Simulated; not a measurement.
# Ru in [Kr] 4d7 5s1: an all-electron calculation

What are the levels of neutral ruthenium, how large are its shells, and how does its energy divide?

Program: a radial shooting solver on a logarithmic mesh, Libxc functionals. Level of theory: scalar-relativistic Kohn-Sham, revPBE, spin-polarised, spherical densities, finite nucleus; open shells are filled with parallel spins first. These are calculated values, not measurements, unless marked.

## 1. The system

* element: ruthenium (Z = 44)
* charge: 0
* electrons: 44
* configuration: [Kr] 4d7 5s1
* nuclear rms radius: 4.4809 fm

The outer shells:

Ru
```
[Kr] core
4d [↑↓][↑↓][↑ ][↑ ][↑ ]
5s [↑ ]
```

## 2. Self-consistent calculation

Input:

```text
Z 44
configuration [Kr] 4d7 5s1 5p0 6s0 4f0 5d0
relativity scalar-relativistic
functional pbe_r,pbe
spin polarised
nucleus finite rms 4.4809 fm
c 137.035999084
```

Run with:

```sh
> python run_ks.py task.json out
```

The same process makes all the runs of this session.

Q: Predict the outcome of this run.

**Answer**, as computed:

```
                        quantity                   value
                    total energy     -4530.96084 hartree
exchange-correlation share of it                  2.95 %
                            −T/E                  1.0341
          highest occupied level      4d down, -3.749 eV
    most extended occupied level  5s up, <r> = 3.30 bohr
 radius at density 0.001 e/bohr³               4.47 bohr
    maxima of the radial density                       4
         ionisation energy, NIST         7.361 (exp.) eV
```

5 principal shells are occupied and 4 maxima appear in the radial density; where shells overlap, one shows as a shoulder or not at all. Relativity lifts −T/E to 1.034. Minus the highest eigenvalue, 3.749 eV, is 51 % of the tabulated ionisation energy (7.361 eV); the potential of a semilocal functional falls off too fast, so its top eigenvalue is too shallow. Open shells are spherical and high-spin; term and fine-structure splittings are not resolved.

**Sources of the measured values.**

NIST reports: ionisation energy of Ru 7.3605 eV.

Time and hardware: the run behind this took 0.22 s on one thread (processor not recorded).
